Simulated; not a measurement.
# Mg3Te (I4/mmm): a series of runs, part 2 of 2

The steps go on from the part before.

## (3) Relaxation of cell and atoms, PBEsol, target pressure 2 GPa, at which the enthalpy is minimised

input.yaml reads:

```yaml
crystal:
  lattice:
    - [-2.13936, 2.13936, 5.282488]
    - [2.13936, -2.13936, 5.282488]
    - [2.13936, 2.13936, -5.282488]
  atoms:
    - { symbol: Te, position: [0.0, 0.0, 0.0] }
    - { symbol: Mg, position: [0.25, 0.75, 0.5] }
    - { symbol: Mg, position: [0.75, 0.25, 0.5] }
    - { symbol: Mg, position: [0.5, 0.5, 0.0] }
hamiltonian:
  xc: pbesol
  pseudopotentials: { kind: paw }
kpoints:
  mp_grid: { grid: [9, 9, 9] }
scf:
  occupations: { method: fermi_dirac, width: 0.05 }
output:
  forces: true
  stress: true
  eigenvalues: true
relax:
  f_tol: 0.01
  max_steps: 40
  cell: { stress_tol: 0.05, p_target: 2.0 }
```

Potentials or basis: built-in PAW.

Run with:

```bash
$ dft run input.yaml --threads 2 --pin off --max-ram 5632MiB --backend cpu --events-out ev --progress --plain --runs-dir out
```

Log:

```text
Warning: RAYON_NUM_THREADS=2 ignored (pool sized by the plan → 2); use --threads N
basis.fft_grid_basis auto: the FFT boxes are laid along the combinations [[1, 0, 1], [0, 1, 1], [0, 0, 1]] of the cell's own vectors, 4.279, 4.279 and 6.088 Å long. The dense box has 30×30×45 points. Along the cell's own vectors, as sized, it would have 45×45×45, 2.25 times as many. Of the 16 symmetry operations that the crystal satisfies within crystal.symmetry.tolerance (time reversal apart; of a slab, those that keep its plane) the dense box along the cell's own vectors carries 16, and the one as laid loses 12 of those. basis.fft_grid_basis: typed keeps the cell's own vectors: state it where this run's energies or levels are differenced outside the engine with another run's, or held beside a run that keeps those vectors.
Engine: dft, x86_64-unknown-linux-gnu
Pseudopotentials: kind: paw
Pseudopotential: Te, paw, valence charge 16, recommended cutoff 420 eV (normal), Te.paw
Pseudopotential: Mg, paw, valence charge 10, recommended cutoff 420 eV (normal), Mg.paw
Functional definition: PBEsol
  exchange = pbesol_x
  correlation = pbesol_c
Crystal: 4 atoms, lattice volume = 96.709 Å³
Basis set: ecut = 420 eV, 1897 PW (Γ), FFT grids on a1+a3, a2+a3, a3, exchange–correlation on 60×60×90 points (8 copies of the dense FFT grid, shifted against one another)
Bands: 28, of which v1, the nominal top of the filled ones, is band 23 counted from 1 (22 counted from 0)
Symmetry: 16 space group operations
Space group: I4/mmm (ITA 139), of the structure as read, at distance tolerance 4.6e-5 Å
k-points: 75 of 729
Non-local potential: Te, projectors of the file, l = 0: 2, l = 1: 2, l = 2: 2, l = 3: 2
Non-local potential: Mg, projectors of the file, l = 0: 3, l = 1: 2, l = 2: 1
PAW form: soft (Blöchl's): semilocal exchange-correlation on the pseudo side does not see the compensation charge
PAW frozen core: Te, regenerated for the run's functional, and the local potential with it (the file was generated under x = pbe(κ = 0.804, μ = 0.2195149727645171), c = pbe(β = 0.06672455060314922))
PAW frozen core: Mg, regenerated for the run's functional, and the local potential with it (the file was generated under x = pbe(κ = 0.804, μ = 0.2195149727645171), c = pbe(β = 0.06672455060314922))
PAW one-centre angular grid: Te, 590 points (default); XC on 64 Gauss nodes
PAW one-centre angular grid: Mg, 110 points (default); XC on 64 Gauss nodes
Initial density: superposition of atomic densities (neutral atoms: chi_scale 0, normalization atom), corrected by the library's trained network
Initial wavefunctions: pseudopotential atomic-orbital guess
Functional: x = pbesol(κ = 0.804, μ = 0.12345679012345678), c = pbesol(β = 0.046)
[... 77 lines left out ...]
Fermi energy:    8.543414 eV
--- Per-component energies (eV) ---
  E_band       = -1269.360174
  E_kinetic    = 409.181391
  E_local      = -5799.218850  (includes V_loc(G=0)·N_el)
  E_nonlocal   = -18.181005
  E_hartree    = 2408.962230
  E_xc         = -210.006278
  E_vxc        = -216.579824  (∫ρ·V_xc dr)
  E_paw        = -5429.363618  (= ΣΔE_a)
  E_vpaw       = -462.486146  (= ΣTr[D̂ρ^β])
  E_aug_tail   = -0.000192  (compensation charges beyond the density's cutoff)
  E_ewald      = -4000.281814
  E_core_change = 0.551402  (= ΣΔE_core)
  E_smearing   = -0.015445  (= −TS)
  E_closure    = 0.000000  (closes the sum)
  Σ components = -12638.372177   (vs F -12638.372177, Δ=0.00e0)
--- Forces (eV/Å), atoms counted from 1 ---
  atom   1  Te    -0.00000000    -0.00000000     0.00000000
  atom   2  Mg     0.00000000     0.00000000     0.00000000
  atom   3  Mg    -0.00000000     0.00000000    -0.00000000
  atom   4  Mg     0.00000000     0.00000000    -0.00000000
  max |Σ_I F_I| component: 1.39e-17 eV/Å
--- Stress (GPa, compression-positive) ---
        1.988792      -0.000000       0.000000
       -0.000000       1.988792       0.000000
        0.000000      -0.000000       2.042045
  P = ⅓ Tr σ = 2.0065 GPa (20.065 kbar)
--- Band table (eV; the first three rows and the last of 75) ---
  k-point 0: bands = ["-67.5907", "-67.4329", "-67.4280", "-34.5531", "-34.5531", "-34.4965", "-34.3886", "-34.3838", "-34.3838", "-34.3829", "-34.3528", "-34.3528", "-28.9260", "-28.9215", "-28.9155", "-28.9118", "-28.9118", "-4.1386", "4.1146", "4.3052", "5.6504", "5.6504", "8.9123", "9.5793", "9.9363", "9.9363", "9.9846", "12.1462"]
  k-point 1: bands = ["-67.5907", "-67.4326", "-67.4283", "-34.5532", "-34.5532", "-34.4964", "-34.3883", "-34.3842", "-34.3833", "-34.3799", "-34.3568", "-34.3525", "-28.9260", "-28.9212", "-28.9153", "-28.9118", "-28.9118", "-4.0322", "3.9389", "4.2194", "5.2032", "5.7871", "8.3621", "9.1372", "9.7085", "10.7656", "11.5755", "12.3918"]
  k-point 2: bands = ["-67.5907", "-67.4318", "-67.4290", "-34.5534", "-34.5534", "-34.4963", "-34.3876", "-34.3851", "-34.3841", "-34.3699", "-34.3672", "-34.3516", "-28.9262", "-28.9202", "-28.9149", "-28.9120", "-28.9119", "-3.7510", "3.3011", "4.4076", "4.4517", "6.2704", "7.5551", "8.0661", "9.8017", "11.6634", "12.4893", "13.3803"]
  k-point 74: bands = ["-67.5907", "-67.4327", "-67.4281", "-34.5532", "-34.5532", "-34.4956", "-34.3893", "-34.3831", "-34.3828", "-34.3828", "-34.3538", "-34.3537", "-28.9260", "-28.9214", "-28.9153", "-28.9118", "-28.9118", "-3.9143", "1.7945", "4.6236", "5.4470", "7.5276", "9.2168", "9.7652", "11.1419", "11.9658", "12.7407", "12.8728"]
--- Relaxed structure (5 steps of the walk, 5 accepted, 1 SCFs on fresh bases) ---
  F+E_penalty+E_count = -12638.37217689 eV   max|allowed force component| = 2.429e-17 eV/Å   (the final SCF, on the basis selected at the relaxed cell)
  cell:  # Å, volume = 89.3000 Å³
    - [-2.114757697305936, 2.114757697305936, 4.991947998148094]
    - [2.114757697305936, -2.114757697305936, 4.991947998148094]
    - [2.114757697305936, 2.114757697305936, -4.991947998148094]
  atoms:
    - { symbol: Te, position: [-2.989066481785788e-36, -1.2307920807353245e-34, -1.2606827455531823e-34] }
    - { symbol: Mg, position: [0.25, 0.75, 0.49999999999999994] }
    - { symbol: Mg, position: [0.75, 0.25, 0.49999999999999994] }
    - { symbol: Mg, position: [0.5, 0.5, -1.4496844034876416e-34] }
```

It took 28 s on 2 threads of Intel Xeon Platinum 8259CL at 2.50GHz (Skylake/Cascade Lake), shared host; peak memory 0.54 GiB.

Results:

- Free energy: -12638.3722 eV
- Relaxed volume: 22.32 Å³/atom
- Relaxed cell: a = 5.819 Å, b = 5.819 Å, c = 5.819 Å, α = 137.38°, β = 137.38°, γ = 61.85°
- Space group after relaxing (to 0.05 Å): I4/mmm (No. 139)
- Energy change on relaxing (the enthalpy is what falls): +3.2 meV/atom
- Ionic steps: 6
- Pressure after relaxing: 2.0 GPa
- Band gap on the k mesh: none (metal or under the smearing width)

Step by step:
| step | energy change (eV) | largest force (eV/Å) | volume (Å³) |
| --- | --- | --- | --- |
| 1 | 0.0000 | 0.0000 | 96.71 |
| 2 | 0.0190 | 0.0000 | 89.44 |
| 3 | 0.0138 | 0.0000 | 89.49 |
| 4 | 0.0164 | 0.0000 | 89.05 |
| 5 | 0.0123 | 0.0000 | 89.30 |
| 6 | 0.0128 | 0.0000 | 89.30 |

Final structure:
```
Te Mg
1.0
    -2.11476    2.11476    4.99195
     2.11476   -2.11476    4.99195
     2.11476    2.11476   -4.99195
Te Mg
1 3
Direct
  0.00000 0.00000 0.00000
  0.25000 0.75000 0.50000
  0.75000 0.25000 0.50000
  0.50000 0.50000 0.00000
```

Caveat: the plane-wave basis is chosen anew once the cell has moved, so the energies of steps on either side of that aren't comparable; the PAW data sets come from PBE, with cores solved anew for the run's functional, which leaves a small shift of forces and pressure.

## (4) Relaxation of cell and atoms, PBEsol, target pressure 5 GPa, at which the enthalpy is minimised

input.yaml, as its differences from that of step 3:

```diff
@@ -24,2 +24,2 @@
   max_steps: 40
-  cell: { stress_tol: 0.05, p_target: 2.0 }
+  cell: { stress_tol: 0.05, p_target: 5.0 }
```

Potentials or basis: built-in PAW.

Run with:

```bash
$ dft run input.yaml --threads 2 --pin off --max-ram 5632MiB --backend cpu --events-out ev --progress --plain --runs-dir out
```

Log:

```text
Warning: RAYON_NUM_THREADS=2 ignored (pool sized by the plan → 2); use --threads N
basis.fft_grid_basis auto: the FFT boxes are laid along the combinations [[1, 0, 1], [0, 1, 1], [0, 0, 1]] of the cell's own vectors, 4.279, 4.279 and 6.088 Å long. The dense box has 30×30×45 points. Along the cell's own vectors, as sized, it would have 45×45×45, 2.25 times as many. Of the 16 symmetry operations that the crystal satisfies within crystal.symmetry.tolerance (time reversal apart; of a slab, those that keep its plane) the dense box along the cell's own vectors carries 16, and the one as laid loses 12 of those. basis.fft_grid_basis: typed keeps the cell's own vectors: state it where this run's energies or levels are differenced outside the engine with another run's, or held beside a run that keeps those vectors.
[... 4 set-up lines as earlier in the session ...]
[... 135 lines left out ...]
  k-point 2: bands = ["-66.8425", "-66.7019", "-66.6983", "-33.8098", "-33.8098", "-33.7437", "-33.6595", "-33.6582", "-33.6550", "-33.6404", "-33.6372", "-33.6184", "-28.3612", "-28.3543", "-28.3498", "-28.3463", "-28.3462", "-3.3264", "3.8169", "4.8677", "4.9186", "6.9068", "8.1308", "8.7029", "10.5059", "12.4876", "13.2045", "14.2432"]
  k-point 74: bands = ["-66.8425", "-66.7030", "-66.6972", "-33.8095", "-33.8094", "-33.7424", "-33.6615", "-33.6560", "-33.6559", "-33.6537", "-33.6210", "-33.6210", "-28.3610", "-28.3558", "-28.3503", "-28.3461", "-28.3460", "-3.4966", "2.1743", "5.1250", "5.9731", "8.2307", "10.0352", "10.3767", "11.9548", "12.8065", "13.4796", "13.7138"]
--- Relaxed structure (6 steps of the walk, 6 accepted, 1 SCFs on fresh bases) ---
  F+E_penalty+E_count = -12638.26808339 eV   max|allowed force component| = 3.469e-18 eV/Å   (the final SCF, on the basis selected at the relaxed cell)
  cell:  # Å, volume = 84.4456 Å³
    - [-2.079697605814699, 2.079697605814699, 4.881085740119422]
    - [2.079697605814699, -2.079697605814699, 4.881085740119422]
    - [2.079697605814699, 2.079697605814699, -4.881085740119422]
  atoms:
    - { symbol: Te, position: [-4.1435380365054746e-35, -3.828043553290023e-34, -4.139857077273317e-34] }
    - { symbol: Mg, position: [0.25, 0.75, 0.5] }
    - { symbol: Mg, position: [0.75, 0.25, 0.5] }
    - { symbol: Mg, position: [0.5, 0.5, -4.8400299007527335e-34] }
```

It took 32 s on 2 threads of Intel Xeon Platinum 8259CL at 2.50GHz (Skylake/Cascade Lake), shared host; peak memory 0.54 GiB.

What came out:

| Property | Result |
| --- | --- |
| Free energy | -12638.2681 eV |
| Relaxed volume | 21.11 Å³/atom |
| Relaxed cell | a = 5.699 Å, b = 5.699 Å, c = 5.699 Å, α = 137.19°, β = 137.19°, γ = 62.14° |
| Space group after relaxing (to 0.05 Å) | I4/mmm (No. 139) |
| Energy change on relaxing (the enthalpy is what falls) | +29.2 meV/atom |
| Ionic steps | 7 |
| Pressure after relaxing | 5.0 GPa |
| Band gap on the k mesh | none (metal or under the smearing width) |

Step by step:
```csv
step,energy change (eV),largest force (eV/Å),volume (Å³)
1,0.0000,0.0000,96.71
2,0.1345,0.0000,84.38
3,0.1180,0.0000,84.53
4,0.1287,0.0000,84.08
5,0.1176,0.0000,84.40
6,0.1161,0.0000,84.45
7,0.1169,0.0000,84.45
```

Final structure:
```
Te Mg
1.0
    -2.07970    2.07970    4.88109
     2.07970   -2.07970    4.88109
     2.07970    2.07970   -4.88109
Te Mg
1 3
Direct
  0.00000 0.00000 0.00000
  0.25000 0.75000 0.50000
  0.75000 0.25000 0.50000
  0.50000 0.50000 0.00000
```

Levels at points of the mesh, in eV from the Fermi level:
```tsv
k point	band 19	band 20	band 21	band 22	band 23	band 24	band 25	band 26	band 27	band 28
(0.00, 0.00, 0.00)	-4.65	-4.24	-3.03	-3.03	0.45	0.98	1.30	1.37	1.37	3.77
```

Caveat: the plane-wave basis is chosen anew once the cell has moved, so the energies of steps on either side of that aren't comparable; the PAW data sets come from PBE, with cores solved anew for the run's functional, which leaves a small shift of forces and pressure.

## (5) Relaxation of cell and atoms, PBEsol, target pressure 10 GPa, at which the enthalpy is minimised

input.yaml, as its differences from that of step 4:

```diff
@@ -24,2 +24,2 @@
   max_steps: 40
-  cell: { stress_tol: 0.05, p_target: 5.0 }
+  cell: { stress_tol: 0.05, p_target: 10.0 }
```

Potentials or basis: built-in PAW.

Run with:

```bash
$ dft run input.yaml --threads 2 --pin off --max-ram 5632MiB --backend cpu --events-out ev --progress --plain --runs-dir out
```

Log:

```text
Warning: RAYON_NUM_THREADS=2 ignored (pool sized by the plan → 2); use --threads N
basis.fft_grid_basis auto: the FFT boxes are laid along the combinations [[1, 0, 1], [0, 1, 1], [0, 0, 1]] of the cell's own vectors, 4.279, 4.279 and 6.088 Å long. The dense box has 30×30×45 points. Along the cell's own vectors, as sized, it would have 45×45×45, 2.25 times as many. Of the 16 symmetry operations that the crystal satisfies within crystal.symmetry.tolerance (time reversal apart; of a slab, those that keep its plane) the dense box along the cell's own vectors carries 16, and the one as laid loses 12 of those. basis.fft_grid_basis: typed keeps the cell's own vectors: state it where this run's energies or levels are differenced outside the engine with another run's, or held beside a run that keeps those vectors.
[... 4 set-up lines as earlier in the session ...]
[... 137 lines left out ...]
  k-point 2: bands = ["-65.8272", "-65.7038", "-65.6988", "-32.8009", "-32.8008", "-32.7242", "-32.6665", "-32.6613", "-32.6580", "-32.6430", "-32.6390", "-32.6149", "-27.5743", "-27.5659", "-27.5622", "-27.5581", "-27.5580", "-2.7417", "4.5418", "5.5135", "5.5744", "7.7895", "8.9302", "9.5827", "11.4759", "13.6417", "14.1900", "15.4069"]
  k-point 74: bands = ["-65.8272", "-65.7053", "-65.6973", "-32.8006", "-32.8004", "-32.7205", "-32.6668", "-32.6627", "-32.6626", "-32.6565", "-32.6183", "-32.6183", "-27.5740", "-27.5680", "-27.5630", "-27.5578", "-27.5578", "-2.9191", "2.7076", "5.8271", "6.7121", "9.1989", "11.1670", "11.2160", "13.0997", "13.9715", "14.4993", "14.8807"]
--- Relaxed structure (6 steps of the walk, 6 accepted, 1 SCFs on fresh bases) ---
  F+E_penalty+E_count = -12637.99480031 eV   max|allowed force component| = 1.561e-17 eV/Å   (the final SCF, on the basis selected at the relaxed cell)
  cell:  # Å, volume = 78.4935 Å³
    - [-2.034216737412681, 2.034216737412681, 4.7421907498377225]
    - [2.034216737412681, -2.034216737412681, 4.7421907498377225]
    - [2.034216737412681, 2.034216737412681, -4.7421907498377225]
  atoms:
    - { symbol: Te, position: [2.0255574811435743e-36, -8.131664912864841e-35, -7.701241876601031e-35] }
    - { symbol: Mg, position: [0.25, 0.75, 0.5] }
    - { symbol: Mg, position: [0.75, 0.25, 0.5] }
    - { symbol: Mg, position: [0.5, 0.5, -1.3449162448945014e-34] }
```

Wall time 32 s (2 threads of Intel Xeon Platinum 8259CL at 2.50GHz (Skylake/Cascade Lake), shared host); peak memory 0.54 GiB.

Results:

- Free energy: -12637.9948 eV
- Relaxed volume: 19.62 Å³/atom
- Relaxed cell: a = 5.547 Å, b = 5.547 Å, c = 5.547 Å, α = 136.97°, β = 136.97°, γ = 62.49°
- Space group after relaxing (to 0.05 Å): I4/mmm (No. 139)
- Energy change on relaxing (the enthalpy is what falls): +97.6 meV/atom
- Ionic steps: 7
- Pressure after relaxing: 10.0 GPa
- Band gap on the k mesh: none (metal or under the smearing width)

Step by step:
```tsv
step	energy change (eV)	largest force (eV/Å)	volume (Å³)
1	0.0000	0.0000	96.71
2	0.1603	0.0000	83.71
3	0.4982	0.0000	76.93
4	0.3954	0.0000	78.41
5	0.3949	0.0000	78.40
6	0.3890	0.0000	78.49
7	0.3902	0.0000	78.49
```

Final structure:
```
CELL_PARAMETERS angstrom
-2.03422 2.03422 4.74219
2.03422 -2.03422 4.74219
2.03422 2.03422 -4.74219
ATOMIC_POSITIONS crystal
Te 0.00000 0.00000 0.00000
Mg 0.25000 0.75000 0.50000
Mg 0.75000 0.25000 0.50000
Mg 0.50000 0.50000 0.00000
```

Levels at points of the mesh, in eV from the Fermi level:
```tsv
k point	band 19	band 20	band 21	band 22	band 23	band 24	band 25	band 26	band 27	band 28
(0.00, 0.00, 0.00)	-4.94	-4.24	-3.21	-3.21	0.55	0.90	1.11	1.33	1.33	3.98
```

Caveat: the volume moved by over 15 %; the plane-wave basis is chosen anew once the cell has moved, so the energies of steps on either side of that aren't comparable; the PAW data sets come from PBE, with cores solved anew for the run's functional, which leaves a small shift of forces and pressure. The run has no spin-orbit coupling, so splittings on Te are missing.

## (6) The runs side by side

```tsv
cell	target pressure (GPa)	gap on the mesh (eV)	pressure (GPa)
relaxed	0	none	0.0
relaxed to 2 GPa	2	none	2.0
relaxed to 5 GPa	5	none	5.0
relaxed to 10 GPa	10	none	10.0
```

Alike in all rows: task relaxation of cell and atoms; level PBEsol; potentials or basis built-in PAW; no spin polarisation; k mesh 9 × 9 × 9; cutoff (eV) 420; smearing fermi-dirac 0.05 eV.

Caveats: the plane-wave basis is chosen anew once the cell has moved, so the energies of steps on either side of that aren't comparable; the PAW data sets come from PBE, with cores solved anew for the run's functional, which leaves a small shift of forces and pressure; the volume moved by over 15 % (some runs).

Total energies depend on the potentials used, so only differences within one code and one set of settings carry meaning.
